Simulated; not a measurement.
# CH₈N₂OSi: single points with varied inputs

How do the results and run time of CH₈N₂OSi respond when the settings are drawn wide?

Computed with an electronic-structure code, Gaussian basis. Level: the settings change from run to run.

## (1) The molecule

An earlier PBE0-D4 in a triple-zeta def2 set relaxation fixed the geometry.

SMILES `CO[SiH](N)N`, 13 atoms, charge 0, spin multiplicity 1.

Atoms are counted from 1 here; the program's logs count them from 0.

Bond lengths: C1–O2 1.404 Å, C1–H6 1.093 Å, C1–H7 1.096 Å, C1–H8 1.097 Å, O2–Si3 1.645 Å, Si3–N4 1.700 Å, Si3–N5 1.707 Å, Si3–H9 1.492 Å, N4–H10 1.007 Å, N4–H11 1.007 Å, N5–H12 1.006 Å, N5–H13 1.006 Å. Angles: O2–C1–H6 108.9°, O2–C1–H7 111.2°, O2–C1–H8 112.0°, H6–C1–H7 108.1°, H6–C1–H8 108.3°, H7–C1–H8 108.2°, C1–O2–Si3 124.2°, O2–Si3–N4 115.0°, O2–Si3–N5 106.8°, O2–Si3–H9 105.8°, N4–Si3–N5 106.5°, N4–Si3–H9 106.3°, N5–Si3–H9 116.6°, Si3–N4–H10 120.2°, Si3–N4–H11 120.8°, H10–N4–H11 111.9°, Si3–N5–H12 121.0°, Si3–N5–H13 121.6° and more.

## (2) HSE06/ANO-RCC-VTZP

Set apart from the defaults: charge +1, multiplicity 2, restricted open-shell orbitals, atoms shaken by 0.15 Å, D3(BJ) dispersion, high accuracy.

Contents of in.yaml:

```yaml
crystal:
  periodic: [false, false, false]
  atoms:
    - {symbol: C, position_ang: [-1.566621, 0.753996, 0.870326]}
    - {symbol: O, position_ang: [-1.211385, -0.237977, 0.170436]}
    - {symbol: Si, position_ang: [0.800951, -0.070929, -0.158905]}
    - {symbol: N, position_ang: [1.107086, -1.829982, -0.248672]}
    - {symbol: N, position_ang: [1.263551, 0.945281, -1.211430]}
    - {symbol: H, position_ang: [-2.836230, 0.431343, 0.959946]}
    - {symbol: H, position_ang: [-2.056369, 1.641488, 0.403047]}
    - {symbol: H, position_ang: [-1.380624, 1.131813, 1.933166]}
    - {symbol: H, position_ang: [0.970848, -0.187909, 1.471663]}
    - {symbol: H, position_ang: [1.109996, -2.221863, -1.267665]}
    - {symbol: H, position_ang: [1.345364, -2.568956, 0.254194]}
    - {symbol: H, position_ang: [0.592908, 1.564857, -1.697472]}
    - {symbol: H, position_ang: [2.243815, 0.978330, -1.191827]}
basis:
  gaussian: {orbitals: ANO-RCC-VTZP}
total_charge: 1
magnetization: {spin_polarized: false, initial_magnetization: 1}
hamiltonian: {xc: {name: HSE06}, dispersion: d3bj}
accuracy: high
output: {forces: true}
```

Started as:

```
> dft run in.yaml --threads 4 --pin off --events-out ev --progress --plain --max-ram 10444MiB
```

Output:

```text
Functional definition: HSE06
  name "HSE06"
  cite "Heyd, Scuseria & Ernzerhof, J. Chem. Phys. 118, 8207 (2003) doi:10.1063/1.1564060"
  cite "Krukau, Vydrov, Izmaylov & Scuseria, J. Chem. Phys. 125, 224106 (2006) doi:10.1063/1.2404663"
  cite "Heyd & Scuseria, J. Chem. Phys. 120, 7274 (2004) doi:10.1063/1.1668634"
  cite "Ernzerhof & Perdew, J. Chem. Phys. 109, 3313 (1998) doi:10.1063/1.476928"
  cite "Perdew, Burke & Ernzerhof, Phys. Rev. Lett. 77, 3865 (1996) doi:10.1103/PhysRevLett.77.3865"
  parent pbe
  parameter a = 0.25
  parameter omega = 0.11/bohr
  # The whole range is PBE's own exchange, as in plane waves. The composition of these papers is wPBEh.
  exchange = pbe_x - a*pbe_x_sr(omega) + a*exact_x_sr(omega)
  correlation = pbe_c
5205 factors; integrals over basis functions are off by at most 3.6e-9 eV
166 factors; integrals over basis functions are off by at most 1.4e-9 eV
mean field evaluation 1: about -14047.7536 eV, gradient 1.2e2 eV
mean field evaluation 2: about -14048.0228 eV, gradient 1.2e2 eV
mean field evaluation 4: about -14069.0893 eV, gradient 4.1e1 eV
mean field evaluation 8: about -14072.9303 eV, gradient 1.3e1 eV
mean field evaluation 16: about -14073.8076 eV, gradient 7.3e-1 eV
mean field evaluation 32: about -14073.8105 eV, gradient 5.3e-5 eV
mean field evaluation 64: about -14038.5326 eV, gradient 1.1e2 eV
mean field evaluation 96: about -14073.2894 eV, gradient 3.4e0 eV
mean field -14073.81050030 eV, -517.2029963146 hartree, gradient 2.8e-8 eV, S^2 0.750000; 5 other end points of the search recorded, 0 dependent functions left out
the calculation of the forces begins
reference -14073.81050933 eV, -517.2029966464 hartree; 25, 24 occupied and 241, 242 virtual orbitals, 5205 factors
Total energy: -14073.97515720 eV, -517.2090473441 hartree
Relativity: scalar
Atom 0 at    -1.566621     0.753996     0.870326 Å, force    -5.547385     2.185089     2.585525 eV/Å
Atom 1 at    -1.211385    -0.237977     0.170436 Å, force     3.231267    -0.327493    -1.352852 eV/Å
Atom 2 at     0.800951    -0.070929    -0.158905 Å, force    -2.295163    -9.448915     8.922376 eV/Å
Atom 3 at     1.107086    -1.829982    -0.248672 Å, force    -1.339463     5.073812    -7.814231 eV/Å
Atom 4 at     1.263551     0.945281    -1.211430 Å, force    -1.512938     3.360467    -3.587562 eV/Å
Atom 5 at    -2.836230     0.431343     0.959946 Å, force     1.582032     0.573129     0.149296 eV/Å
Atom 6 at    -2.056369     1.641488     0.403047 Å, force     0.307670     0.103857    -0.899207 eV/Å
Atom 7 at    -1.380624     1.131813     1.933166 Å, force     1.154573    -1.500361    -1.058839 eV/Å
Atom 8 at     0.970848    -0.187909     1.471663 Å, force     0.050827     1.390342    -1.985154 eV/Å
Atom 9 at     1.109996    -2.221863    -1.267665 Å, force     0.034795     1.016269     2.239325 eV/Å
Atom 10 at     1.345364    -2.568956     0.254194 Å, force     1.120252    -3.348967     3.803431 eV/Å
Atom 11 at     0.592908     1.564857    -1.697472 Å, force     1.669663    -0.206550     0.057987 eV/Å
Atom 12 at     2.243815     0.978330    -1.191827 Å, force     1.543869     1.129323    -1.060094 eV/Å
Dipole moment:    -0.197217     0.499158    -0.087174 e Å
```

It took 3.4 min on 4 threads of Intel Xeon 6975P-C, shared host; peak memory 3.4 GiB.

Largest force 13.197 eV/Å.

## (3) wB97/aug-pcseg-2

Set apart from the defaults: multiplicity 3, finite nuclei.

Contents of in.yaml:

```yaml
crystal:
  periodic: [false, false, false]
  atoms:
    - {symbol: C, position_ang: [-1.761113, 0.741245, 0.885577]}
    - {symbol: O, position_ang: [-1.072184, -0.168224, 0.067967]}
    - {symbol: Si, position_ang: [0.566717, -0.294248, 0.001362]}
    - {symbol: N, position_ang: [1.152103, -1.823757, -0.452877]}
    - {symbol: N, position_ang: [1.099178, 0.803711, -1.192612]}
    - {symbol: H, position_ang: [-2.736817, 0.320105, 1.139259]}
    - {symbol: H, position_ang: [-1.925296, 1.694179, 0.368636]}
    - {symbol: H, position_ang: [-1.220942, 0.945268, 1.818820]}
    - {symbol: H, position_ang: [1.050586, -0.055534, 1.392217]}
    - {symbol: H, position_ang: [1.040387, -2.148106, -1.399853]}
    - {symbol: H, position_ang: [1.169876, -2.585233, 0.205105]}
    - {symbol: H, position_ang: [0.585903, 1.646585, -1.385963]}
    - {symbol: H, position_ang: [2.072203, 0.889409, -1.433037]}
basis:
  gaussian: {orbitals: aug-pcseg-2, nuclear_model: gaussian}
magnetization: {spin_polarized: true, initial_magnetization: 2}
hamiltonian: {xc: {name: wB97}}
output: {forces: true}
```

Launched as before.

Output:

```text
Functional definition: wB97
  name "wB97"
  cite "Chai & Head-Gordon, J. Chem. Phys. 128, 084106 (2008) doi:10.1063/1.2834918"
  cite "Becke, J. Chem. Phys. 107, 8554 (1997) doi:10.1063/1.475007"
  parameter omega = 0.4/bohr
  parameter cx1 = 1.13116
  parameter cx2 = -2.74915
  parameter cx3 = 12.0900
  parameter cx4 = -5.71642
  parameter css1 = -2.55352
  parameter css2 = 11.8926
  parameter css3 = -26.9452
  parameter css4 = 17.0927
  parameter cos1 = 3.99051
  parameter cos2 = -17.0066
  parameter cos3 = 1.07292
  parameter cos4 = 8.88211
  # The coefficients of nought are those of the uniform gas.
  exchange = spin_sum(e_x_unif_sr(omega)*poly(b97_u_x, 1, cx1, cx2, cx3, cx4)) + exact_x_lr(omega)
  correlation = spin_sum(e_c_pw_same_spin*poly(b97_u_same, 1, css1, css2, css3, css4))
      + integral(e_c_pw_opposite_spin*poly(b97_u_opposite, 1, cos1, cos2, cos3, cos4))
1593 factors; their error is unknown
956 factors; integrals over basis functions are off by at most 3.4e-5 eV
mean field evaluation 1: about -14057.8831 eV, gradient 5.1e1 eV
mean field evaluation 2: about -14058.2486 eV, gradient 5.4e1 eV
mean field evaluation 4: about -14069.4775 eV, gradient 3.8e0 eV
mean field evaluation 8: about -14070.3106 eV, gradient 6.2e-1 eV
mean field evaluation 16: about -14070.2816 eV, gradient 2.2e-2 eV
mean field evaluation 32: about -14069.6318 eV, gradient 3.6e0 eV
mean field -14070.28164813 eV, -517.0733133894 hartree, gradient 4.5e-5 eV, S^2 2.005996; 4 other end points of the search recorded, 0 dependent functions left out
the calculation of the forces begins
reference -14070.28164812 eV, -517.0733133888 hartree; 26, 24 occupied and 392, 394 virtual orbitals, 1593 factors
Total energy: -14070.28164812 eV, -517.0733133888 hartree
Atom 0 at    -1.761113     0.741245     0.885577 Å, force    -0.506120     0.517879     0.373861 eV/Å
Atom 1 at    -1.072184    -0.168224     0.067967 Å, force     0.845236    -0.284353    -0.402280 eV/Å
Atom 2 at     0.566717    -0.294248     0.001362 Å, force    -1.900890    -3.159509     2.525078 eV/Å
Atom 3 at     1.152103    -1.823757    -0.452877 Å, force    -0.153827     0.415207    -0.328289 eV/Å
Atom 4 at     1.099178     0.803711    -1.192612 Å, force     0.466195     0.419207    -0.148930 eV/Å
Atom 5 at    -2.736817     0.320105     1.139259 Å, force     0.090404    -0.020274    -0.034534 eV/Å
Atom 6 at    -1.925296     1.694179     0.368636 Å, force     0.057414    -0.089767     0.011822 eV/Å
Atom 7 at    -1.220942     0.945268     1.818820 Å, force    -0.008045    -0.033292    -0.047393 eV/Å
Atom 8 at     1.050586    -0.055534     1.392217 Å, force     0.227014     0.453475    -0.386736 eV/Å
Atom 9 at     1.040387    -2.148106    -1.399853 Å, force     0.088528    -0.102319     0.052438 eV/Å
Atom 10 at     1.169876    -2.585233     0.205105 Å, force     0.000507     0.045115     0.019419 eV/Å
Atom 11 at     0.585903     1.646585    -1.385963 Å, force    -0.982791     1.661672    -0.782438 eV/Å
Atom 12 at     2.072203     0.889409    -1.433037 Å, force     1.776374     0.176959    -0.852019 eV/Å
Dipole moment:    -0.498771    -0.995032     0.687554 e Å
```

Run time: 49 s. Hardware: 4 threads of Intel Xeon 6975P-C, shared host; peak memory 3.4 GiB.

Largest force 4.469 eV/Å, dipole 6.28 D, ⟨S²⟩ 2.006.

## (4) PBE0-DH/6-31++G**

Changes to in.yaml since step 3:

```diff
@@ -17,5 +17,4 @@
 basis:
-  gaussian: {orbitals: aug-pcseg-2, nuclear_model: gaussian}
-magnetization: {spin_polarized: true, initial_magnetization: 2}
-hamiltonian: {xc: {name: wB97}}
+  gaussian: {orbitals: "6-31++G**"}
+hamiltonian: {xc: {name: PBE0-DH}}
 output: {forces: true}
```

The command is unchanged.

Output:

```text
Functional definition: PBE0-DH
  name "PBE0-DH"
  cite "Brémond & Adamo, J. Chem. Phys. 135, 024106 (2011) doi:10.1063/1.3604569"
  cite "Perdew, Burke & Ernzerhof, Phys. Rev. Lett. 77, 3865 (1996) doi:10.1103/PhysRevLett.77.3865"
  parameter a = 1/2
  parameter c = 1/8
  exchange = (1 - a)*pbe_x + a*exact_x
  correlation = (1 - c)*pbe_c + c*(mp2_os + mp2_ss)
1332 factors; integrals over basis functions are off by at most 1.4e-3 eV
mean field evaluation 1: about -14048.6193 eV, gradient 7.6e1 eV
mean field evaluation 2: about -14049.0591 eV, gradient 7.6e1 eV
mean field evaluation 4: about -14059.9511 eV, gradient 5.7e0 eV
mean field evaluation 8: about -14060.0483 eV, gradient 6.5e-1 eV
mean field evaluation 16: about -14060.0491 eV, gradient 1.1e-4 eV
mean field -14060.04913609 eV, -516.6972755076 hartree, gradient 5.4e-6 eV, S^2 0.000000; 0 other end points of the search recorded, 0 dependent functions left out
9 core orbitals not correlated: weight in the atoms' cores, before any rotation towards them, 1.000 or more for the frozen orbitals, at most 0.000 for the correlated occupied ones
reference -14060.04918439 eV, -516.6972772828 hartree; 16, 16 occupied and 122, 122 virtual orbitals, 1332 factors
second order -25.99840398 eV of doubles, -0.00000000 eV of singles
the calculation of the forces begins
Total energy: -14063.29898489 eV, -516.8167052483 hartree
Atom 0 at    -1.761113     0.741245     0.885577 Å, force    -0.072520     0.096279     0.083474 eV/Å
Atom 1 at    -1.072184    -0.168224     0.067967 Å, force    -0.421367     0.065567     0.037297 eV/Å
Atom 2 at     0.566717    -0.294248     0.001362 Å, force     0.291031     0.005547     0.298678 eV/Å
Atom 3 at     1.152103    -1.823757    -0.452877 Å, force     0.049757    -0.251007    -0.076554 eV/Å
Atom 4 at     1.099178     0.803711    -1.192612 Å, force     0.094456     0.202132    -0.141916 eV/Å
Atom 5 at    -2.736817     0.320105     1.139259 Å, force     0.103593     0.018883    -0.042402 eV/Å
Atom 6 at    -1.925296     1.694179     0.368636 Å, force     0.025108    -0.103162     0.026534 eV/Å
Atom 7 at    -1.220942     0.945268     1.818820 Å, force    -0.038593    -0.031727    -0.081212 eV/Å
Atom 8 at     1.050586    -0.055534     1.392217 Å, force    -0.035726    -0.009307    -0.099096 eV/Å
Atom 9 at     1.040387    -2.148106    -1.399853 Å, force     0.019628     0.020276     0.052792 eV/Å
Atom 10 at     1.169876    -2.585233     0.205105 Å, force     0.008146     0.043230    -0.044255 eV/Å
Atom 11 at     0.585903     1.646585    -1.385963 Å, force     0.028696    -0.046506    -0.010320 eV/Å
Atom 12 at     2.072203     0.889409    -1.433037 Å, force    -0.052209    -0.010204    -0.003020 eV/Å
Dipole moment:     0.040175     0.146547     0.039999 e Å
```

Run time: 3.9 s. Hardware: 4 threads of Intel Xeon 6975P-C, shared host; peak memory 0.53 GiB.

Largest force 0.428 eV/Å, dipole 0.75 D.

## (5) B97/aug-cc-pVTZ

Set apart from the defaults: unrestricted orbitals.

Changes to in.yaml since step 4:

```diff
@@ -17,4 +17,5 @@
 basis:
-  gaussian: {orbitals: "6-31++G**"}
-hamiltonian: {xc: {name: PBE0-DH}}
+  gaussian: {orbitals: aug-cc-pVTZ}
+magnetization: {spin_polarized: true, initial_magnetization: 0}
+hamiltonian: {xc: {name: B97}}
 output: {forces: true}
```

Launched as before.

Output:

```text
Functional definition: B97
  name "B97"
  cite "Becke, J. Chem. Phys. 107, 8554 (1997) doi:10.1063/1.475007"
  parameter cx = 0.1943
  parameter cx0 = 0.8094
  parameter cx1 = 0.5073
  parameter cx2 = 0.7481
  parameter css0 = 0.1737
  parameter css1 = 2.3487
  parameter css2 = -2.4868
  parameter cos0 = 0.9454
  parameter cos1 = 0.7471
  parameter cos2 = -4.5961
  exchange = spin_sum(e_x_unif_s*poly(b97_u_x, cx0, cx1, cx2)) + cx*exact_x
  correlation = spin_sum(e_c_pw_same_spin*poly(b97_u_same, css0, css1, css2))
      + integral(e_c_pw_opposite_spin*poly(b97_u_opposite, cos0, cos1, cos2))
1684 factors; their error is unknown
mean field evaluation 1: about -14056.3639 eV, gradient 7.1e1 eV
mean field evaluation 2: about -14027.5595 eV, gradient 1.0e2 eV
mean field evaluation 4: about -14074.3527 eV, gradient 7.1e0 eV
mean field evaluation 8: about -14074.5310 eV, gradient 2.9e-1 eV
mean field evaluation 16: about -14074.5312 eV, gradient 1.6e-5 eV
mean field -14074.53123899 eV, -517.2294829731 hartree, gradient 1.6e-5 eV, S^2 0.000000; 0 other end points of the search recorded, 0 dependent functions left out
the calculation of the forces begins
reference -14074.53128187 eV, -517.2294845489 hartree; 25, 25 occupied and 393, 393 virtual orbitals, 1684 factors
Total energy: -14074.53128187 eV, -517.2294845489 hartree
Atom 0 at    -1.761113     0.741245     0.885577 Å, force    -0.181980     0.181890     0.170975 eV/Å
Atom 1 at    -1.072184    -0.168224     0.067967 Å, force    -0.301356    -0.154963    -0.137975 eV/Å
Atom 2 at     0.566717    -0.294248     0.001362 Å, force     0.186172     0.039304     0.333743 eV/Å
Atom 3 at     1.152103    -1.823757    -0.452877 Å, force     0.146929    -0.279845    -0.080735 eV/Å
Atom 4 at     1.099178     0.803711    -1.192612 Å, force     0.097300     0.187353    -0.235845 eV/Å
Atom 5 at    -2.736817     0.320105     1.139259 Å, force    -0.028655    -0.003836     0.009676 eV/Å
Atom 6 at    -1.925296     1.694179     0.368636 Å, force    -0.010930     0.029463    -0.011187 eV/Å
Atom 7 at    -1.220942     0.945268     1.818820 Å, force    -0.000635     0.009878     0.028093 eV/Å
Atom 8 at     1.050586    -0.055534     1.392217 Å, force     0.025000     0.009139     0.026549 eV/Å
Atom 9 at     1.040387    -2.148106    -1.399853 Å, force     0.000362    -0.057427    -0.059604 eV/Å
Atom 10 at     1.169876    -2.585233     0.205105 Å, force     0.005806    -0.076466     0.025742 eV/Å
Atom 11 at     0.585903     1.646585    -1.385963 Å, force    -0.007086     0.079078    -0.032251 eV/Å
Atom 12 at     2.072203     0.889409    -1.433037 Å, force     0.069072     0.036432    -0.037179 eV/Å
Dipole moment:     0.048509     0.111580    -0.004445 e Å
```

Run time: 18 s. Hardware: 4 threads of Intel Xeon 6975P-C, shared host; peak memory 2.3 GiB.

Largest force 0.384 eV/Å, dipole 0.58 D, ⟨S²⟩ 0.000.

## (6) wB97X/ANO-RCC-VTZP

Set apart from the defaults: a point charge of 0.50 e beside it, the search for lower states set to off.

Changes to in.yaml since step 5:

```diff
@@ -17,5 +17,4 @@
 basis:
-  gaussian: {orbitals: aug-cc-pVTZ}
-magnetization: {spin_polarized: true, initial_magnetization: 0}
-hamiltonian: {xc: {name: B97}}
-output: {forces: true}
+  gaussian: {orbitals: ANO-RCC-VTZP, point_charges: [{charge: 0.50, position_ang: [6.247, -0.518, 0.993]}]}
+hamiltonian: {xc: {name: wB97X}}
+scf: {lower_state_search: off}
```

Launched as before.

Output:

```text
Functional definition: wB97X
  name "wB97X"
  cite "Chai & Head-Gordon, J. Chem. Phys. 128, 084106 (2008) doi:10.1063/1.2834918"
  cite "Becke, J. Chem. Phys. 107, 8554 (1997) doi:10.1063/1.475007"
  parameter omega = 0.3/bohr
  parameter cx = 0.157706
  parameter cx1 = 0.726479
  parameter cx2 = 1.04760
  parameter cx3 = -5.70635
  parameter cx4 = 13.2794
  parameter css1 = -4.33879
  parameter css2 = 18.2308
  parameter css3 = -31.7430
  parameter css4 = 17.2901
  parameter cos1 = 2.37031
  parameter cos2 = -11.3995
  parameter cos3 = 6.58405
  parameter cos4 = -3.78132
  # The coefficients of nought are those of the uniform gas.
  exchange = spin_sum(e_x_unif_sr(omega)*poly(b97_u_x, 1 - cx, cx1, cx2, cx3, cx4)) + cx*exact_x_sr(omega)
      + exact_x_lr(omega)
  correlation = spin_sum(e_c_pw_same_spin*poly(b97_u_same, 1, css1, css2, css3, css4))
      + integral(e_c_pw_opposite_spin*poly(b97_u_opposite, 1, cos1, cos2, cos3, cos4))
these checks for a lower state are left out or cut short: stability, starts, cluster_reference, orbital_swaps, neighbouring_geometries, increment
1715 factors; their error is unknown
490 factors; integrals over basis functions are off by at most 1.0e-5 eV
mean field evaluation 1: about -14086.2578 eV, gradient 7.6e1 eV
mean field evaluation 2: about -14087.3777 eV, gradient 7.2e1 eV
mean field evaluation 4: about -14096.5932 eV, gradient 3.2e0 eV
mean field evaluation 8: about -14096.6097 eV, gradient 3.7e-2 eV
mean field evaluation 16: about -14096.6381 eV, gradient 1.1e-4 eV
mean field -14096.63814575 eV, -518.0418968119 hartree, gradient 8.4e-6 eV, S^2 0.000000; 0 other end points of the search recorded, 0 dependent functions left out
reference -14096.63808530 eV, -518.0418945903 hartree; 25, 25 occupied and 241, 241 virtual orbitals, 1715 factors
Total energy: -14096.63808530 eV, -518.0418945903 hartree
Relativity: scalar
Checks for a lower state left out: stability, starts, cluster_reference, orbital_swaps, neighbouring_geometries, increment
```

Wall time 7 s (4 threads of Intel Xeon 6975P-C, shared host); peak memory 0.93 GiB.

## (7) B3LYP5/x2c-TZVPPall

This run has relativity set to scalar, high accuracy.

Changes to in.yaml since step 6:

```diff
@@ -17,4 +17,5 @@
 basis:
-  gaussian: {orbitals: ANO-RCC-VTZP, point_charges: [{charge: 0.50, position_ang: [6.247, -0.518, 0.993]}]}
-hamiltonian: {xc: {name: wB97X}}
-scf: {lower_state_search: off}
+  gaussian: {orbitals: x2c-TZVPPall}
+hamiltonian: {xc: {name: B3LYP5}, pseudopotentials: {relativity: scalar}}
+accuracy: high
+output: {forces: true}
```

Launched as before.

Output:

```text
Functional definition: B3LYP5
  name "B3LYP5"
  cite "Stephens, Devlin, Chabalowski & Frisch, J. Phys. Chem. 98, 11623 (1994) doi:10.1021/j100096a001"
  cite "Becke, Phys. Rev. A 38, 3098 (1988) doi:10.1103/PhysRevA.38.3098"
  cite "Lee, Yang & Parr, Phys. Rev. B 37, 785 (1988) doi:10.1103/PhysRevB.37.785"
  cite "Vosko, Wilk & Nusair, Can. J. Phys. 58, 1200 (1980) doi:10.1139/p80-159"
  parameter a0 = 0.2
  parameter ax = 0.72
  parameter ac = 0.81
  exchange = (1 - a0 - ax)*slater_x + ax*b88_x + a0*exact_x
  correlation = (1 - ac)*vwn5_c + ac*lyp_c
5023 factors; integrals over basis functions are off by at most 3.8e-8 eV
mean field evaluation 1: about -14075.5483 eV, gradient 1.0e2 eV
mean field evaluation 2: about -14050.8385 eV, gradient 1.4e2 eV
mean field evaluation 4: about -14093.3839 eV, gradient 9.5e0 eV
mean field evaluation 8: about -14093.6691 eV, gradient 5.8e-1 eV
mean field evaluation 16: about -14093.6698 eV, gradient 1.1e-4 eV
mean field -14093.66979519 eV, -517.9328119408 hartree, gradient 5.3e-8 eV, S^2 0.000000; 0 other end points of the search recorded, 0 dependent functions left out
the calculation of the forces begins
reference -14093.66984445 eV, -517.9328137509 hartree; 25, 25 occupied and 253, 253 virtual orbitals, 5023 factors
Total energy: -14093.66984445 eV, -517.9328137509 hartree
Relativity: scalar
Atom 0 at    -1.761113     0.741245     0.885577 Å, force    -0.246010     0.233032     0.216969 eV/Å
Atom 1 at    -1.072184    -0.168224     0.067967 Å, force     0.046333    -0.168352    -0.137594 eV/Å
Atom 2 at     0.566717    -0.294248     0.001362 Å, force     0.102966     0.001558     0.189350 eV/Å
Atom 3 at     1.152103    -1.823757    -0.452877 Å, force     0.039209    -0.090967    -0.022130 eV/Å
Atom 4 at     1.099178     0.803711    -1.192612 Å, force     0.038206     0.069328    -0.058052 eV/Å
Atom 5 at    -2.736817     0.320105     1.139259 Å, force     0.032471     0.029193    -0.003762 eV/Å
Atom 6 at    -1.925296     1.694179     0.368636 Å, force    -0.004191    -0.033248     0.028752 eV/Å
Atom 7 at    -1.220942     0.945268     1.818820 Å, force    -0.041755    -0.001877    -0.036770 eV/Å
Atom 8 at     1.050586    -0.055534     1.392217 Å, force    -0.024754    -0.018669    -0.099610 eV/Å
Atom 9 at     1.040387    -2.148106    -1.399853 Å, force     0.011604    -0.041474    -0.013463 eV/Å
Atom 10 at     1.169876    -2.585233     0.205105 Å, force     0.009217    -0.042757    -0.004051 eV/Å
Atom 11 at     0.585903     1.646585    -1.385963 Å, force     0.014681     0.033749    -0.030011 eV/Å
Atom 12 at     2.072203     0.889409    -1.433037 Å, force     0.022023     0.030484    -0.029626 eV/Å
Dipole moment:     0.050495     0.113326    -0.012638 e Å
```

Run time: 18 s. Hardware: 4 threads of Intel Xeon 6975P-C, shared host; peak memory 2.3 GiB.

Largest force 0.402 eV/Å, dipole 0.60 D.

(Part 1 of 2 ends here.)
